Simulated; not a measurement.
# GeH2 (triplet): correlated methods under varied settings at scale of all distances = 1.287

What do other methods and options give for GeH2 (triplet) at this geometry, and how long do they take?

Computed with an electronic-structure code, Gaussian basis. Level: the settings change from run to run.

10 further runs of the same task are left out: 8 that didn't finish, 2 set aside as unsound or not needed.

## (1) The geometry

The geometry derives from a PBE0/def2-TZVP stationary point (not a proven minimum). All distances are scaled together. No spin-orbit coupling is included. The filled d shell of Ge may be among the frozen orbitals whatever the setting's name suggests; the logs give the count.

3 atoms, charge 0, spin multiplicity 3.

Atoms are counted from 1 here; the program's logs count them from 0.

No contacts short enough for the rule that draws bonds.

As a file:

```xyz
3

Ge    0.0000   -0.0268    0.0000
H     0.0000    0.9640   -1.7174
H     0.0000    0.9640    1.7174
```

## (2) MP2 on ROHF/cc-pVDZ

Input file in.yaml:

```yaml
crystal:
  periodic: [false, false, false]
  atoms:
    - {symbol: Ge, position_ang: [0.000000, -0.026753, 0.000000]}
    - {symbol: H, position_ang: [0.000000, 0.964004, -1.717374]}
    - {symbol: H, position_ang: [0.000000, 0.964004, 1.717374]}
basis:
  gaussian: {orbitals: cc-pVDZ}
magnetization: {spin_polarized: false, initial_magnetization: 2}
correlation: {method: mp2, electrons: all}
output: {forces: true}
```

The run is started by

```console
dft run in.yaml --threads 1 --pin off --events-out ev --progress --plain --max-ram 2393MiB
```

The log of the run:

```text
Functional definition: HF
  name "HF"
  cite "Fock, Z. Phys. 61, 126 (1930) doi:10.1007/BF01340294"
  parent pbe
  exchange = exact_x
  correlation = 0
417 factors; integrals over basis functions are off by at most 1.1e-3 eV
mean field evaluation 1: about -56500.0122 eV, gradient 5.6e0 eV
mean field evaluation 2: about -56500.0126 eV, gradient 5.6e0 eV
mean field evaluation 4: about -56500.4303 eV, gradient 9.9e-1 eV
mean field evaluation 8: about -56500.4617 eV, gradient 1.8e-3 eV
mean field -56500.46172046 eV, -2076.3536708384 hartree, gradient 8.4e-6 eV, S^2 2.000000; 0 other end points of the search recorded, 0 dependent functions left out
mean field evaluation 16: about -56500.6321 eV, gradient 9.9e-1 eV
reference -56500.46172046 eV, -2076.3536708384 hartree; 18, 16 occupied and 19, 21 virtual orbitals, 417 factors
second order -2.75285652 eV of doubles, -0.06972587 eV of singles
the calculation of the forces begins
mean field evaluation 32: about -56500.4593 eV, gradient 3.0e-2 eV
Total energy: -56503.28430284 eV, -2076.4573988278 hartree
Atom 0 at     0.000000    -0.026753     0.000000 Å, force    -0.000000     2.705648    -0.000000 eV/Å
Atom 1 at     0.000000     0.964004    -1.717374 Å, force     0.000000    -1.352824     2.435079 eV/Å
Atom 2 at     0.000000     0.964004     1.717374 Å, force     0.000000    -1.352824    -2.435079 eV/Å
Dipole moment:     0.000000    -0.110776    -0.000000 e Å
```

Run time: 0.9 s. Hardware: 1 thread of Arm Neoverse V1, shared host.

## (3) CCSD on UHF/def2-SVP

Input file in.yaml:

```yaml
crystal:
  periodic: [false, false, false]
  atoms:
    - {symbol: Ge, position_ang: [0.000000, -0.026753, 0.000000]}
    - {symbol: H, position_ang: [0.000000, 0.964004, -1.717374]}
    - {symbol: H, position_ang: [0.000000, 0.964004, 1.717374]}
basis:
  gaussian: {orbitals: def2-SVP}
magnetization: {spin_polarized: true, initial_magnetization: 2}
correlation: {method: ccsd, electrons: outside_noble_gas}
accuracy: high
scf: {lower_state_search: off}
```

Launched as before.

The log of the run:

```text
Functional definition: HF
  name "HF"
  cite "Fock, Z. Phys. 61, 126 (1930) doi:10.1007/BF01340294"
  parent pbe
  exchange = exact_x
  correlation = 0
these checks for a lower state are left out or cut short: stability, starts, cluster_reference, orbital_swaps, neighbouring_geometries, increment
732 factors; integrals over basis functions are off by at most 3.9e-9 eV
mean field evaluation 1: about -56493.7672 eV, gradient 5.5e0 eV
mean field evaluation 2: about -56493.7759 eV, gradient 5.5e0 eV
mean field evaluation 4: about -56494.2908 eV, gradient 1.5e0 eV
mean field evaluation 8: about -56494.3298 eV, gradient 1.0e-2 eV
mean field evaluation 16: about -56494.3299 eV, gradient 1.3e-8 eV
mean field -56494.32985077 eV, -2076.1283287835 hartree, gradient 1.3e-8 eV, S^2 2.069601; 0 other end points of the search recorded, 0 dependent functions left out
14 core orbitals not correlated: weight in the atoms' cores, before any rotation towards them, 1.000 or more for the frozen orbitals, at most 0.000 for the correlated occupied ones
reference -56494.32985077 eV, -2076.1283287835 hartree; 4, 2 occupied and 24, 26 virtual orbitals, 732 factors
second order -1.89739867 eV of doubles, -0.00000000 eV of singles
cycle   1  -2.34897977 eV  change   -4.5e-1 eV  update   7.5e-2
cycle   2  -2.65773624 eV  change   -3.1e-1 eV  update   4.3e-2
cycle   3  -2.70627501 eV  change   -4.9e-2 eV  update   1.8e-2
cycle   4  -2.71685707 eV  change   -1.1e-2 eV  update   6.7e-3
cycle   5  -2.71755389 eV  change   -7.0e-4 eV  update   2.7e-3
cycle   6  -2.71719293 eV  change    3.6e-4 eV  update   1.1e-3
cycle   7  -2.71819027 eV  change   -1.0e-3 eV  update   4.8e-4
cycle   8  -2.71796629 eV  change    2.2e-4 eV  update   1.9e-4
cycle   9  -2.71785090 eV  change    1.2e-4 eV  update   8.3e-5
cycle  10  -2.71792121 eV  change   -7.0e-5 eV  update   3.2e-5
cycle  11  -2.71792714 eV  change   -5.9e-6 eV  update   1.4e-5
cycle  12  -2.71791717 eV  change    1.0e-5 eV  update   5.1e-6
cycle  13  -2.71791545 eV  change    1.7e-6 eV  update   1.1e-6
cycle  14  -2.71791650 eV  change   -1.0e-6 eV  update   4.2e-7
cycle  15  -2.71791669 eV  change   -2.0e-7 eV  update   1.4e-7
cycle  16  -2.71791657 eV  change    1.2e-7 eV  update   6.3e-8
cycle  17  -2.71791655 eV  change    1.8e-8 eV  update   3.3e-8
cycle  18  -2.71791656 eV  change   -3.5e-9 eV  update   1.0e-7
cycle  19  -2.71791653 eV  change    3.2e-8 eV  update   5.4e-8
cycle  20  -2.71791652 eV  change    8.1e-9 eV  update   2.1e-8
cycle  21  -2.71791651 eV  change    2.6e-9 eV  update   9.6e-9
cycle  22  -2.71791652 eV  change   -4.2e-9 eV  update   4.0e-9
cycle  23  -2.71791652 eV  change  -8.7e-10 eV  update  9.8e-10
cycle  24  -2.71791652 eV  change  -1.5e-10 eV  update  4.2e-10
Total energy: -56497.04776729 eV, -2076.2282103733 hartree
Checks for a lower state left out: stability, starts, cluster_reference, orbital_swaps, neighbouring_geometries, increment
```

Run time: 0.84 s. Hardware: 1 thread of Arm Neoverse V1, shared host.

From the report: ⟨S²⟩ of the determinant 2.070 (pure triplet: 2.00); correlation -2.7179 eV; T1 0.041; largest double amplitude 0.10.

## (4) CISDT/cc-pVDZ

Input file in.yaml:

```yaml
crystal:
  periodic: [false, false, false]
  atoms:
    - {symbol: Ge, position_ang: [0.000000, -0.026753, 0.000000]}
    - {symbol: H, position_ang: [0.000000, 0.964004, -1.717374]}
    - {symbol: H, position_ang: [0.000000, 0.964004, 1.717374]}
basis:
  gaussian: {orbitals: cc-pVDZ}
magnetization: {spin_polarized: false, initial_magnetization: 2}
hamiltonian: {pseudopotentials: {relativity: scalar}}
correlation: {active_space: {ras: {orbitals: [2, 2, 19], electrons: 6, max_holes: 3, max_particles: 3}, fixed_orbitals: true}}
accuracy: high
scf: {lower_state_search: full}
output: {forces: true}
```

The command is unchanged.

The log of the run:

```text
Functional definition: HF
  name "HF"
  cite "Fock, Z. Phys. 61, 126 (1930) doi:10.1007/BF01340294"
  parent pbe
  exchange = exact_x
  correlation = 0
712 factors; integrals over basis functions are off by at most 4.4e-9 eV
mean field evaluation 1: about -56965.7156 eV, gradient 5.6e0 eV
mean field evaluation 2: about -56965.7226 eV, gradient 5.6e0 eV
mean field evaluation 4: about -56966.1199 eV, gradient 9.4e-1 eV
mean field evaluation 8: about -56966.1477 eV, gradient 1.4e-1 eV
mean field evaluation 16: about -56966.1486 eV, gradient 1.1e-8 eV
mean field evaluation 32: about -56963.8563 eV, gradient 1.6e-3 eV
mean field evaluation 64: about -56966.1482 eV, gradient 1.7e-1 eV
mean field evaluation 96: about -56963.8563 eV, gradient 6.9e-7 eV
mean field -56966.14862643 eV, -2093.4673489791 hartree, gradient 1.1e-8 eV, S^2 2.000000; 5 other end points of the search recorded, 0 dependent functions left out
reference -56966.14862643 eV, -2093.4673489791 hartree; 18, 16 occupied and 19, 21 virtual orbitals, 712 factors
state -56969.15794602 eV, -2093.5779394341 hartree
the calculation of the forces begins
Total energy: -56969.15794602 eV, -2093.5779394341 hartree
Relativity: scalar
Atom 0 at     0.000000    -0.026753     0.000000 Å, force    -0.000000     2.230576    -0.000000 eV/Å
Atom 1 at     0.000000     0.964004    -1.717374 Å, force     0.000000    -1.115288     2.018696 eV/Å
Atom 2 at     0.000000     0.964004     1.717374 Å, force     0.000000    -1.115288    -2.018696 eV/Å
Dipole moment:     0.000000    -0.102794    -0.000000 e Å
```

It took 2.8 s on 1 thread of Arm Neoverse V1, shared host.

From the report: 42,602 determinants.

## (5) BCCD(T) on UHF/cc-pVDZ

Input file in.yaml:

```yaml
crystal:
  periodic: [false, false, false]
  atoms:
    - {symbol: Ge, position_ang: [0.000000, -0.026753, 0.000000]}
    - {symbol: H, position_ang: [0.000000, 0.964004, -1.717374]}
    - {symbol: H, position_ang: [0.000000, 0.964004, 1.717374]}
basis:
  gaussian: {orbitals: cc-pVDZ}
magnetization: {spin_polarized: true, initial_magnetization: 2}
correlation: {method: bccd_t, electrons: valence}
scf: {lower_state_search: full}
output: {forces: true}
```

The command is unchanged.

The log of the run:

```text
Functional definition: HF
  name "HF"
  cite "Fock, Z. Phys. 61, 126 (1930) doi:10.1007/BF01340294"
  parent pbe
  exchange = exact_x
  correlation = 0
417 factors; integrals over basis functions are off by at most 1.1e-3 eV
mean field evaluation 1: about -56500.1046 eV, gradient 5.4e0 eV
mean field evaluation 2: about -56500.1057 eV, gradient 5.4e0 eV
mean field evaluation 4: about -56500.6321 eV, gradient 9.9e-1 eV
mean field evaluation 8: about -56500.6640 eV, gradient 3.5e-3 eV
mean field evaluation 16: about -56500.6301 eV, gradient 9.9e-1 eV
mean field evaluation 32: about -56494.9161 eV, gradient 4.5e0 eV
mean field evaluation 64: about -56500.6642 eV, gradient 1.3e-6 eV
mean field evaluation 96: about -56498.7434 eV, gradient 1.7e-4 eV
mean field -56500.66415492 eV, -2076.3611101675 hartree, gradient 1.3e-6 eV, S^2 2.072473; 6 other end points of the search recorded, 0 dependent functions left out
determinant -56500.66415492 eV, -2076.3611101675 hartree, with singles and doubles -56503.81772235 eV, -2076.4770016333 hartree
determinant -56498.74339432 eV, -2076.2905235175 hartree, with singles and doubles -56501.76922075 eV, -2076.4017205878 hartree
determinant -56498.57303020 eV, -2076.2842627515 hartree, with singles and doubles -56501.56010387 eV, -2076.3940356844 hartree
9 core orbitals not correlated: weight in the atoms' cores, before any rotation towards them, 1.000 or more for the frozen orbitals, at most 0.000 for the correlated occupied ones
reference -56500.66415492 eV, -2076.3611101675 hartree; 9, 7 occupied and 19, 21 virtual orbitals, 417 factors
second order -2.32457998 eV of doubles, -0.00000000 eV of singles
cycle   1  -3.15278180 eV  change    7.9e-4 eV  update   1.1e-2
cycle   2  -3.14686060 eV  change    5.9e-3 eV  update   5.4e-3
cycle   3  -3.14220118 eV  change    4.7e-3 eV  update   3.5e-3
cycle   4  -3.14352730 eV  change   -1.3e-3 eV  update   1.5e-3
cycle   5  -3.14416577 eV  change   -6.4e-4 eV  update   5.7e-4
cycle   6  -3.14433519 eV  change   -1.7e-4 eV  update   2.0e-4
cycle   7  -3.14430446 eV  change    3.1e-5 eV  update   8.7e-5
cycle   8  -3.14428709 eV  change    1.7e-5 eV  update   4.2e-5
cycle   9  -3.14426328 eV  change    2.4e-5 eV  update   1.5e-5
cycle  10  -3.14425999 eV  change    3.3e-6 eV  update   3.9e-6
cycle  11  -3.14426167 eV  change   -1.7e-6 eV  update   1.2e-6
cycle  12  -3.14426239 eV  change   -7.2e-7 eV  update   5.1e-7
cycle  13  -3.14426275 eV  change   -3.6e-7 eV  update   2.1e-7
perturbative correction -0.12432119 eV, -0.0045687194 hartree
the calculation of the forces begins
Total energy: -56503.93273886 eV, -2076.4812284118 hartree
Atom 0 at     0.000000    -0.026753     0.000000 Å, force    -0.000000     2.321712     0.000000 eV/Å
Atom 1 at     0.000000     0.964004    -1.717374 Å, force     0.000000    -1.160856     2.107225 eV/Å
Atom 2 at     0.000000     0.964004     1.717374 Å, force    -0.000000    -1.160856    -2.107225 eV/Å
Dipole moment:     0.000000    -0.098824    -0.000000 e Å
```

It took 4.2 s on 1 thread of Arm Neoverse V1, shared host.

From the report: ⟨S²⟩ of the determinant 2.072 (pure triplet: 2.00); correlation -3.2686 eV; largest double amplitude 0.11.

## (6) CASSCF(4,8)/cc-pVDZ

Input file in.yaml:

```yaml
crystal:
  periodic: [false, false, false]
  atoms:
    - {symbol: Ge, position_ang: [0.000000, -0.026753, 0.000000]}
    - {symbol: H, position_ang: [0.000000, 0.964004, -1.717374]}
    - {symbol: H, position_ang: [0.000000, 0.964004, 1.717374]}
basis:
  gaussian: {orbitals: cc-pVDZ}
magnetization: {spin_polarized: false, initial_magnetization: 2}
correlation: {active_space: {window: {electrons: 4, orbitals: 8}}}
accuracy: high
scf: {lower_state_search: light}
```

Same command.

The log of the run:

```text
Functional definition: HF
  name "HF"
  cite "Fock, Z. Phys. 61, 126 (1930) doi:10.1007/BF01340294"
  parent pbe
  exchange = exact_x
  correlation = 0
709 factors; integrals over basis functions are off by at most 4.4e-9 eV
mean field evaluation 1: about -56500.0077 eV, gradient 5.6e0 eV
mean field evaluation 2: about -56500.0142 eV, gradient 5.6e0 eV
mean field evaluation 4: about -56500.4299 eV, gradient 9.9e-1 eV
mean field evaluation 8: about -56500.4609 eV, gradient 1.4e-1 eV
mean field evaluation 16: about -56500.4618 eV, gradient 9.9e-9 eV
mean field -56500.46175658 eV, -2076.3536721658 hartree, gradient 9.9e-9 eV, S^2 2.000000; 0 other end points of the search recorded, 0 dependent functions left out
reference -56500.46175658 eV, -2076.3536721658 hartree; 18, 16 occupied and 19, 21 virtual orbitals, 709 factors
state -56501.62430200 eV, -2076.3963949222 hartree
Total energy: -56501.62430200 eV, -2076.3963949222 hartree
```

Wall time 8.5 s (1 thread of Arm Neoverse V1, shared host).

From the report: 784 determinants; active occupations 1.92, 1.00, 1.00, 0.06, 0.01, 0.01, 0.00, 0.00.

(Continued in part 2 of 2.)
